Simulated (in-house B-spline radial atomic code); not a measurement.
# Hs¹⁰³⁺: excited configurations

Wanted: excitation energies of Hs¹⁰³⁺ as differences of total energies (ΔSCF).

Program: in-house B-spline radial atomic code version 1. Level of theory: Dirac-Hartree-Fock, average of configuration, Fermi nucleus, basis-set limit. These are calculated values, not measurements, unless marked.

## 1. The atom as given

```
element       : hassium (Z = 108)
charge        : +103
electrons     : 5
configuration : [He] 2s2 2p1
Hamiltonian   : Dirac-Coulomb
nucleus       : Fermi, rms radius 5.967 fm
```

Outer shells as boxes (Hund's rule):

[He] 2s2 2p1
```
[He] core
2s [↑↓]
2p [↑ ][  ][  ]
```

The boxes draw the filling by Hund's rule, which heavy ions in jj coupling don't follow; these runs average over all states of the configuration.

Settings, as recorded:

```ini
Z = 108
electrons = 5.0
configuration = [He] 2s2 2p1
hamiltonian = dirac
method = hf
spin_polarised = False
nucleus = fermi
rms_radius = 5.966643181944908
mass_number = 269
atomic_mass = 269.133649
speed_of_light = 137.035999084
```

From the earlier run of the reference: total energy -19448.171965 hartree. Levels, eight at most:

```tsv
orbital	occupation	energy (eV)	<r> (bohr)
1s1/2	2	-190333.3	0.01048
2s1/2	2	-48667.6	0.04197
2p1/2	0.333333	-48268.5	0.03276
2p3/2	0.666667	-38805.2	0.04450
```

## 2. [He] 2s2 4s1

Changes to the settings of step 1:

```diff
@@ -2,3 +2,3 @@
 electrons = 5.0
-configuration = [He] 2s2 2p1
+configuration = [He] 2s2 4s1
 hamiltonian = dirac
```

From the run's result record (rounded, not every field):

```text
status: converged
scf [iteration, energy, orbital gradient]:
  - [1, -18297.7435526, 16.0]
  - [2, -18307.3788542, 0.0345]
  - [3, -18307.3788677, 0.0173]
  - [4, -18307.3788711, 0.00865]
  - [5, -18307.3788722, 1.6e-05]
  - [6, -18307.3788722, 5.56e-08]
energy [hartree]: {"total": -18307.3788722, "kinetic": 29221.1327421, "nuclear": -47794.0480495, "coulomb": 391.908567183, "exact_exchange": -126.372132048}
breit [hartree]: {"gaunt": 27.72177, "retardation": -0.7450368, "frequency_dependence": 0.1034268}
qed [hartree]: {"self_energy": 62.76904, "uehling": -21.84443, "wichmann_kroll": 1.332661}
recoil [hartree]: 0.03731626
total_with_corrections [hartree]: -18238.0041199
orbitals [hartree, bohr; first row names the columns]:
  - ["name", "occ", "eps", "<r>"]
  - ["1s1/2", 2.0, -7018.2778, 0.010469]
  - ["2s1/2", 2.0, -1802.0636, 0.041844]
  - ["4s1/2", 1.0, -401.15958, 0.1925]
sum_r [bohr^k]: {"-1": 443.104, "1": 0.2971292, "2": 0.04673111}
energy_minus_base [hartree]: 1140.79309
energy_minus_base_with_corrections [hartree]: 1138.19129
```

Wall time 0.07 s (1 thread, shared host).

energy_minus_base is the energy less that of the reference run.

## 3. [He] 2s1 2p1 4d1

Changes to the settings of step 2:

```diff
@@ -2,3 +2,3 @@
 electrons = 5.0
-configuration = [He] 2s2 4s1
+configuration = [He] 2s1 2p1 4d1
 hamiltonian = dirac
```

Main fields:

```text
status: converged
scf [iteration, energy, orbital gradient]:
  - [1, -17999.4334742, 21.7]
  - [2, -18009.4222318, 0.133]
  - [3, -18009.42258, 0.0662]
  - [4, -18009.4226658, 0.0328]
  - [5, -18009.4226938, 0.000267]
  - [6, -18009.4226938, 2.23e-07]
energy [hartree]: {"total": -18009.4226938, "kinetic": 27997.6499839, "nuclear": -46271.7638392, "coulomb": 366.746405605, "exact_exchange": -102.05524414}
breit [hartree]: {"gaunt": 27.55074, "retardation": -0.9602311, "frequency_dependence": -0.2643461}
qed [hartree]: {"self_energy": 57.92551, "uehling": -20.0333, "wichmann_kroll": 1.232748}
recoil [hartree]: 0.03346558
total_with_corrections [hartree]: -17943.9381013
orbitals [hartree, bohr; first row names the columns]:
  - ["name", "occ", "eps", "<r>"]
  - ["1s1/2", 2.0, -7017.9288, 0.010474]
  - ["2s1/2", 1.0, -1803.7356, 0.041831]
  - ["2p1/2", 0.33333, -1789.4589, 0.032624]
  - ["2p3/2", 0.66667, -1438.4107, 0.044327]
  - ["4d3/2", 0.4, -355.30948, 0.18891]
  - ["4d5/2", 0.6, -345.97976, 0.19528]
sum_r [bohr^k]: {"-1": 428.9564, "1": 0.2959336, "2": 0.0472536}
energy_minus_base [hartree]: 1438.74927
energy_minus_base_with_corrections [hartree]: 1432.2573
```

Wall time 0.23 s (1 thread, shared host).

## 4. [He] 2s2 3d1

Changes to the settings of step 3:

```diff
@@ -2,3 +2,3 @@
 electrons = 5.0
-configuration = [He] 2s1 2p1 4d1
+configuration = [He] 2s2 3d1
 hamiltonian = dirac
```

Main fields:

```text
status: converged
scf [iteration, energy, orbital gradient]:
  - [1, -18517.5195339, 15.6]
  - [2, -18527.139221, 0.0453]
  - [3, -18527.1392698, 0.0229]
  - [4, -18527.1392823, 0.0115]
  - [5, -18527.1392865, 0.000116]
  - [6, -18527.1392865, 5.45e-07]
energy [hartree]: {"total": -18527.1392865, "kinetic": 29305.5728468, "nuclear": -48117.9199971, "coulomb": 411.205433756, "exact_exchange": -125.997569936}
breit [hartree]: {"gaunt": 27.49797, "retardation": -0.7136858, "frequency_dependence": 0.1049296}
qed [hartree]: {"self_energy": 62.22573, "uehling": -21.63827, "wichmann_kroll": 1.321114}
recoil [hartree]: 0.0377642
total_with_corrections [hartree]: -18458.3037368
orbitals [hartree, bohr; first row names the columns]:
  - ["name", "occ", "eps", "<r>"]
  - ["1s1/2", 2.0, -7013.5348, 0.010469]
  - ["2s1/2", 2.0, -1796.9703, 0.041862]
  - ["3d3/2", 0.4, -634.03626, 0.092629]
  - ["3d5/2", 0.6, -612.17767, 0.097804]
sum_r [bohr^k]: {"-1": 446.0969, "1": 0.2003958, "2": 0.01517231}
energy_minus_base [hartree]: 921.032678
energy_minus_base_with_corrections [hartree]: 917.891669
```

Run time: 0.13 s. Hardware: 1 thread, shared host.

## 5. [He] 2s1 2p1 6s1

Changes to the settings of step 4:

```diff
@@ -2,3 +2,3 @@
 electrons = 5.0
-configuration = [He] 2s2 3d1
+configuration = [He] 2s1 2p1 6s1
 hamiltonian = dirac
```

Main fields:

```text
status: converged
scf [iteration, energy, orbital gradient]:
  - [1, -17819.0161166, 22.1]
  - [2, -17829.0350796, 2.6]
  - [3, -17829.0309785, 1.12]
  - [4, -17829.0304652, 0.475]
  - [5, -17829.0307349, 0.0775]
  - [6, -17829.0307648, 0.0119]
  - [7, -17829.0307667, 0.0129]
  - [8, -17829.0307669, 0.000869]
  - [9, -17829.0307669, 0.000261]
  - [10, -17829.0307669, 3.35e-05]
  - [11, -17829.0307669, 3.97e-06]
  - [12, -17829.0307669, 9.47e-07]
energy [hartree]: {"total": -17829.0307669, "kinetic": 27844.6298547, "nuclear": -45923.6449937, "coulomb": 352.006309908, "exact_exchange": -102.021937814}
breit [hartree]: {"gaunt": 27.57412, "retardation": -0.9590756, "frequency_dependence": -0.2644487}
qed [hartree]: {"self_energy": 58.06786, "uehling": -20.09075, "wichmann_kroll": 1.235953}
recoil [hartree]: 0.03314545
total_with_corrections [hartree]: -17763.4339709
orbitals [hartree, bohr; first row names the columns]:
  - ["name", "occ", "eps", "<r>"]
  - ["1s1/2", 2.0, -7021.6306, 0.010474]
  - ["2s1/2", 1.0, -1803.9959, 0.042454]
  - ["2p1/2", 0.33333, -1793.1399, 0.032619]
  - ["2p3/2", 0.66667, -1442.0083, 0.044316]
  - ["6s1/2", 1.0, -172.7371, 0.45803]
sum_r [bohr^k]: {"-1": 425.7347, "1": 0.5618484, "2": 0.2405415}
energy_minus_base [hartree]: 1619.1412
energy_minus_base_with_corrections [hartree]: 1612.76144
```

Wall time 0.31 s (1 thread, shared host).

## 6. [He] 2s1 2p1 6g1

Changes to the settings of step 5:

```diff
@@ -2,3 +2,3 @@
 electrons = 5.0
-configuration = [He] 2s1 2p1 6s1
+configuration = [He] 2s1 2p1 6g1
 hamiltonian = dirac
```

Main fields:

```text
status: converged
scf [iteration, energy, orbital gradient]:
  - [1, -17801.3407006, 21.7]
  - [2, -17811.3595353, 0.134]
  - [3, -17811.3598753, 0.0663]
  - [4, -17811.3599591, 0.0329]
  - [5, -17811.3599865, 0.000264]
  - [6, -17811.3599865, 2.47e-07]
energy [hartree]: {"total": -17811.3599865, "kinetic": 27779.3924409, "nuclear": -45840.1197533, "coulomb": 351.211187506, "exact_exchange": -101.843861642}
breit [hartree]: {"gaunt": 27.48678, "retardation": -0.9454945, "frequency_dependence": -0.2662969}
qed [hartree]: {"self_energy": 57.90882, "uehling": -20.0341, "wichmann_kroll": 1.232789}
recoil [hartree]: 0.03311055
total_with_corrections [hartree]: -17745.9443772
orbitals [hartree, bohr; first row names the columns]:
  - ["name", "occ", "eps", "<r>"]
  - ["1s1/2", 2.0, -7021.9255, 0.010474]
  - ["2s1/2", 1.0, -1807.3991, 0.041822]
  - ["2p1/2", 0.33333, -1793.235, 0.032616]
  - ["2p3/2", 0.66667, -1442.0234, 0.044312]
  - ["6g7/2", 0.44444, -152.06188, 0.41533]
  - ["6g9/2", 0.55556, -151.31825, 0.4182]
sum_r [bohr^k]: {"-1": 424.9597, "1": 0.5201058, "2": 0.2004543}
energy_minus_base [hartree]: 1636.81198
energy_minus_base_with_corrections [hartree]: 1630.25103
```

Wall time 0.37 s (1 thread, shared host).

Radial density 4πr²n(r) and radial functions P(r) = rR(r):

```tsv
r (bohr)	4πr²n	2s1/2	2p3/2	6g9/2
0.00103	50.94	1.9451	0.0420	0.0000
0.00151	74.40	2.3012	0.0827	0.0000
0.00222	103.3	2.6211	0.1618	0.0000
0.00325	132.6	2.8038	0.3085	0.0000
0.00476	153.2	2.7008	0.5741	0.0000
0.00697	151.9	2.1075	1.0290	0.0000
0.0102	122.7	0.8349	1.7459	0.0000
0.0150	79.38	-1.1505	2.7513	0.0003
0.0219	53.24	-3.3282	3.8305	0.0017
0.0321	48.39	-4.7388	4.5142	0.0089
0.0471	35.58	-4.3584	4.1389	0.0426
0.0689	12.26	-2.4876	2.6373	0.1736
0.101	1.662	-0.7488	0.9804	0.5603
0.148	1.552	-0.0918	0.1661	1.2187
0.217	1.453	-0.0030	0.0088	1.2093
0.318	0.4870	0.0000	0.0001	-0.6738
0.465	3.495	0.0000	0.0000	-1.8695
0.682	0.3918	0.0000	0.0000	-0.6323
0.999	0.0008986	0.0000	0.0000	-0.0306
1.46	8.426e-09	0.0000	0.0000	-0.0001
```

On the record's full grid the radial density has clear maxima near r = 0.0058, 0.18, 0.47 bohr.

## 7. Energies above the reference

| net move | configuration | energy above the reference (eV) | with Breit, QED, recoil (eV) | largest <r> (bohr) |
| --- | --- | --- | --- | --- |
| 2p → 3d | [He] 2s2 3d1 | 25062.6 | 24977.1 | 0.0978 |
| 2p → 4s | [He] 2s2 4s1 | 31042.6 | 30971.8 | 0.193 |
| 2s → 4d | [He] 2s1 2p1 4d1 | 39150.4 | 38973.7 | 0.195 |
| 2s → 6s | [He] 2s1 2p1 6s1 | 44059.1 | 43885.5 | 0.458 |
| 2s → 6g | [He] 2s1 2p1 6g1 | 44539.9 | 44361.4 | 0.418 |

Quantum defects of the promoted electron, δ = n − ζ/√(−2ε) with ζ = 104 and ε its orbital energy in hartree:

| promotion | δ |
| --- | --- |
| 2p → 3d | 0.049 |
| 2p → 4s | 0.328 |
| 2s → 4d | 0.068 |
| 2s → 6s | 0.405 |
| 2s → 6g | 0.028 |

What this shows: The energies run from 25062.6 eV (2p → 3d) to 44539.9 eV (2s → 6g). Of those tabulated, the defect is largest for 6s (0.40) and least for 6g (0.03); at this charge much of the defect is relativistic. Two partly filled shells share a symmetry and can mix in the average, which may lower the energy, for: 2s → 6s. These are averages over configurations, without correlation, not spectroscopic levels.
